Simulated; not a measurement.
# GeH5 (doublet): one geometry, many settings at distance H1–H2 along a hydrogen transfer = 0.901 Å

Aim: run GeH5 (doublet) at one geometry under a spread of methods and options, and see what each costs and gives.

Computed with an electronic-structure code, Gaussian basis. Level: the settings change from run to run.

8 further runs of the same task are left out: 7 that didn't finish, 1 set aside as unsound or not needed.

## Step 1: The geometry

The geometry derives from fragments relaxed apart (PBE0/def2-TZVP) and kept rigid, so it is no stationary point. A hydrogen atom is moved between rigid fragments. No spin-orbit coupling is included. The filled d shell of Ge may be among the frozen orbitals whatever the setting's name suggests; the logs give the count.

6 atoms, charge 0, spin multiplicity 2.

Atoms are counted from 1 here; the program's logs count them from 0.

Bond lengths: H2–Ge3 1.738 Å, Ge3–H4 1.539 Å, Ge3–H5 1.539 Å, Ge3–H6 1.539 Å. Angles: H2–Ge3–H4 107.7°, H2–Ge3–H5 107.7°, H2–Ge3–H6 107.7°, H4–Ge3–H5 111.2°, H4–Ge3–H6 111.2°, H5–Ge3–H6 111.2°.

Coordinates:

```xyz
6
charge 0, multiplicity 2
H    -2.6004    0.0000    0.0000
H    -1.6994    0.0000    0.0000
Ge    0.0386    0.0000    0.0000
H     0.5072   -1.4659    0.0000
H     0.5072    0.7330   -1.2695
H     0.5072    0.7330    1.2695
```

## Step 2: HF/STO-3G

File in.yaml:

```yaml
crystal:
  periodic: [false, false, false]
  atoms:
    - {symbol: H, position_ang: [-2.600450, 0.000000, -0.000001]}
    - {symbol: H, position_ang: [-1.699450, 0.000000, -0.000001]}
    - {symbol: Ge, position_ang: [0.038550, 0.000000, 0.000000]}
    - {symbol: H, position_ang: [0.507219, -1.465915, 0.000000]}
    - {symbol: H, position_ang: [0.507219, 0.732957, -1.269519]}
    - {symbol: H, position_ang: [0.507219, 0.732957, 1.269520]}
basis:
  gaussian: {orbitals: STO-3G, point_charges: [{charge: -0.50, position_ang: [3.554, 0.305, 0.021]}]}
magnetization: {spin_polarized: false, initial_magnetization: 1}
hamiltonian: {xc: hf}
accuracy: high
scf: {lower_state_search: off}
output: {orbitals: {seedname: orbitals}}
```

Started as:

```bash
> dft run in.yaml --threads 1 --pin off --events-out ev --progress --plain --max-ram 2393MiB
```

Log:

```text
Functional definition: HF
  name "HF"
  cite "Fock, Z. Phys. 61, 126 (1930) doi:10.1007/BF01340294"
  parent pbe
  exchange = exact_x
  correlation = 0
these checks for a lower state are left out or cut short: stability, starts, cluster_reference, orbital_swaps, neighbouring_geometries, increment
310 factors; integrals over basis functions are off by at most 3.8e-8 eV
mean field evaluation 1: about -55905.8889 eV, gradient 5.7e0 eV
mean field evaluation 2: about -55905.9057 eV, gradient 5.7e0 eV
mean field evaluation 4: about -55906.1861 eV, gradient 3.4e-1 eV
mean field evaluation 8: about -55906.1877 eV, gradient 7.0e-6 eV
mean field -55906.18769964 eV, -2054.5145033868 hartree, gradient 1.1e-8 eV, S^2 0.750000; 0 other end points of the search recorded, 0 dependent functions left out
reference -55906.18769964 eV, -2054.5145033868 hartree; 19, 18 occupied and 4, 5 virtual orbitals, 310 factors
Total energy: -55906.18769964 eV, -2054.5145033868 hartree
Checks for a lower state left out: stability, starts, cluster_reference, orbital_swaps, neighbouring_geometries, increment
```

It took 0.24 s on 1 thread of Intel Xeon Platinum 8259CL at 2.50GHz, shared host.

## Step 3: MRCISD+Q(3,2)/STO-3G

in.yaml, as its differences from that of step 2:

```diff
@@ -10,7 +10,4 @@
 basis:
-  gaussian: {orbitals: STO-3G, point_charges: [{charge: -0.50, position_ang: [3.554, 0.305, 0.021]}]}
+  gaussian: {orbitals: STO-3G}
 magnetization: {spin_polarized: false, initial_magnetization: 1}
-hamiltonian: {xc: hf}
-accuracy: high
-scf: {lower_state_search: off}
-output: {orbitals: {seedname: orbitals}}
+correlation: {method: fic_mrcisd_q, electrons: outside_noble_gas, active_space: {window: {electrons: 3, orbitals: 2}}}
```

Launched as before.

Log, shortened:

```text
Functional definition: HF
  name "HF"
  cite "Fock, Z. Phys. 61, 126 (1930) doi:10.1007/BF01340294"
  parent pbe
[...]
242 factors; integrals over basis functions are off by at most 2.3e-5 eV
[...]
mean field -55906.12217847 eV, -2054.5120955282 hartree, gradient 1.8e-6 eV, S^2 0.750000; 0 other end points of the search recorded, 0 dependent functions left out
reference -55906.12217847 eV, -2054.5120955282 hartree; 19, 18 occupied and 4, 5 virtual orbitals, 242 factors
state -55906.12217847 eV, -2054.5120955282 hartree
contracted CI cycle   1: correlation 0.00000000 eV, 0.0000000000 hartree, residual 8.56e0 eV
contracted CI cycle   2: correlation -2.02400957 eV, -0.0743809796 hartree, residual 1.27e0 eV
contracted CI cycle   3: correlation -2.06413291 eV, -0.0758554854 hartree, residual 2.77e-1 eV
contracted CI cycle   4: correlation -2.06611537 eV, -0.0759283394 hartree, residual 7.22e-2 eV
contracted CI cycle   5: correlation -2.06624472 eV, -0.0759330929 hartree, residual 1.51e-2 eV
contracted CI cycle   6: correlation -2.06624998 eV, -0.0759332863 hartree, residual 4.28e-3 eV
contracted CI cycle   7: correlation -2.06625048 eV, -0.0759333045 hartree, residual 1.05e-3 eV
state -55906.12217847 eV, -2054.5120955282 hartree; corrected -55908.31564389 eV, -2054.5927038955 hartree
WARN: 1 active orbitals are nearly empty or full. The corrections depend on them more than the energy does, and are more stable in an active space without them
Total energy: -55908.31564389 eV, -2054.5927038955 hartree
```

Wall time 0.42 s (1 thread of Intel Xeon Platinum 8259CL at 2.50GHz, shared host).

From the report: 2 determinants; active occupations 2.00, 1.00. The report marks this result as in doubt.

## Step 4: BCCD(T) on ROHF/cc-pVDZ

in.yaml, as its differences from that of step 3:

```diff
@@ -10,4 +10,6 @@
 basis:
-  gaussian: {orbitals: STO-3G}
+  gaussian: {orbitals: cc-pVDZ}
 magnetization: {spin_polarized: false, initial_magnetization: 1}
-correlation: {method: fic_mrcisd_q, electrons: outside_noble_gas, active_space: {window: {electrons: 3, orbitals: 2}}}
+correlation: {method: bccd_t, electrons: outside_noble_gas}
+scf: {omitted_lower_state_checks: [cluster_reference]}
+output: {forces: true}
```

Same command.

Log, shortened:

```text
Functional definition: HF
  name "HF"
  cite "Fock, Z. Phys. 61, 126 (1930) doi:10.1007/BF01340294"
  parent pbe
[...]
541 factors; integrals over basis functions are off by at most 9.4e-4 eV
[...]
mean field -56548.47101774 eV, -2078.1179799715 hartree, gradient 1.4e-6 eV, S^2 0.750000; 0 other end points of the search recorded, 0 dependent functions left out
14 core orbitals not correlated: weight in the atoms' cores, before any rotation towards them, 0.999 or more for the frozen orbitals, at most 0.000 for the correlated occupied ones
reference -56548.47101774 eV, -2078.1179799715 hartree; 5, 4 occupied and 33, 34 virtual orbitals, 541 factors
second order -3.47441067 eV of doubles, -0.09134566 eV of singles
cycle   1  -4.25133912 eV  change   -6.8e-1 eV  update   6.0e-2
[...]
cycle  11  -4.48376531 eV  change   -2.6e-7 eV  update   1.2e-6
perturbative correction -0.08127768 eV, -0.0029868995 hartree
[...]
Total energy: -56553.03606072 eV, -2078.2857422068 hartree
Atom 0 at    -2.600450     0.000000    -0.000001 Å, force     0.050967    -0.000000     0.000000 eV/Å
Atom 1 at    -1.699450     0.000000    -0.000001 Å, force    -1.420572     0.000000    -0.000000 eV/Å
Atom 2 at     0.038550     0.000000     0.000000 Å, force     1.087847    -0.000007     0.000000 eV/Å
Atom 3 at     0.507219    -1.465915     0.000000 Å, force     0.093918    -0.098676     0.000000 eV/Å
Atom 4 at     0.507219     0.732957    -1.269519 Å, force     0.093920     0.049341    -0.085460 eV/Å
Atom 5 at     0.507219     0.732957     1.269520 Å, force     0.093920     0.049341     0.085460 eV/Å
Dipole moment:     0.030902     0.000000     0.000000 e Å
Checks for a lower state left out: cluster_reference
```

Run time: 4.6 s. Hardware: 1 thread of Intel Xeon Platinum 8259CL at 2.50GHz, shared host.

From the report: correlation -4.5650 eV; largest double amplitude 0.04.

## Step 5: CCSD(T) on ROHF/def2-mTZVP

in.yaml, as its differences from that of step 4:

```diff
@@ -10,6 +10,6 @@
 basis:
-  gaussian: {orbitals: cc-pVDZ}
+  gaussian: {orbitals: def2-mTZVP}
 magnetization: {spin_polarized: false, initial_magnetization: 1}
-correlation: {method: bccd_t, electrons: outside_noble_gas}
-scf: {omitted_lower_state_checks: [cluster_reference]}
-output: {forces: true}
+correlation: {method: ccsd_t, electrons: outside_noble_gas, diis_vectors: 12}
+accuracy: high
+scf: {lower_state_search: off}
```

Launched as before.

Log, shortened:

```text
Functional definition: HF
  name "HF"
  cite "Fock, Z. Phys. 61, 126 (1930) doi:10.1007/BF01340294"
  parent pbe
[...]
960 factors; integrals over basis functions are off by at most 4.7e-9 eV
[...]
mean field -56549.13735985 eV, -2078.1424675924 hartree, gradient 1.7e-8 eV, S^2 0.750000; 0 other end points of the search recorded, 0 dependent functions left out
14 core orbitals not correlated: weight in the atoms' cores, before any rotation towards them, 0.999 or more for the frozen orbitals, at most 0.000 for the correlated occupied ones
reference -56549.13735985 eV, -2078.1424675924 hartree; 5, 4 occupied and 32, 33 virtual orbitals, 960 factors
second order -2.66159459 eV of doubles, -0.09487158 eV of singles
cycle   1  -3.30334653 eV  change   -5.4e-1 eV  update   6.4e-2
[...]
cycle  20  -3.57668235 eV  change  -3.0e-10 eV  update  5.4e-10
perturbative correction -0.07441509 eV, -0.0027347043 hartree
Total energy: -56552.78845729 eV, -2078.2766429486 hartree
Checks for a lower state left out: stability, starts, cluster_reference, orbital_swaps, neighbouring_geometries, increment
```

Run time: 2.3 s. Hardware: 1 thread of Intel Xeon Platinum 8259CL at 2.50GHz, shared host.

From the report: correlation -3.6511 eV; T1 0.023; largest double amplitude 0.05.

## Step 6: The runs in one table

Where basis and cores are those of an earlier UCCSDT(Q)/cc-pVDZ run (-56553.0596 eV), and the state is the same kind, the miss against it is given. † marks a result that the program doubts.

```
                            level         correlated  functions  energy (eV)  from UCCSDT(Q) (meV)    time
HF/STO-3G (beside a point charge)                            23  -55906.1877                        0.24 s
           MRCISD+Q(3,2)/STO-3G †  outside noble gas         23  -55908.3156                        0.42 s
          BCCD(T) on ROHF/cc-pVDZ  outside noble gas         52  -56553.0361                  23.6   4.6 s
       CCSD(T) on ROHF/def2-mTZVP  outside noble gas         51  -56552.7885                         2.3 s
```

## Step 7: What came out

```
quantity                                      value
    runs                                          4
quickest  HF/STO-3G (beside a point charge), 0.24 s
 slowest             BCCD(T) on ROHF/cc-pVDZ, 4.6 s
```

What this shows: Total energies in different bases, with other cores or another treatment of relativity can't be set against each other. BCCD(T) on ROHF/cc-pVDZ took 19 times as long as HF/STO-3G (beside a point charge); the jobs differ in more than the method.
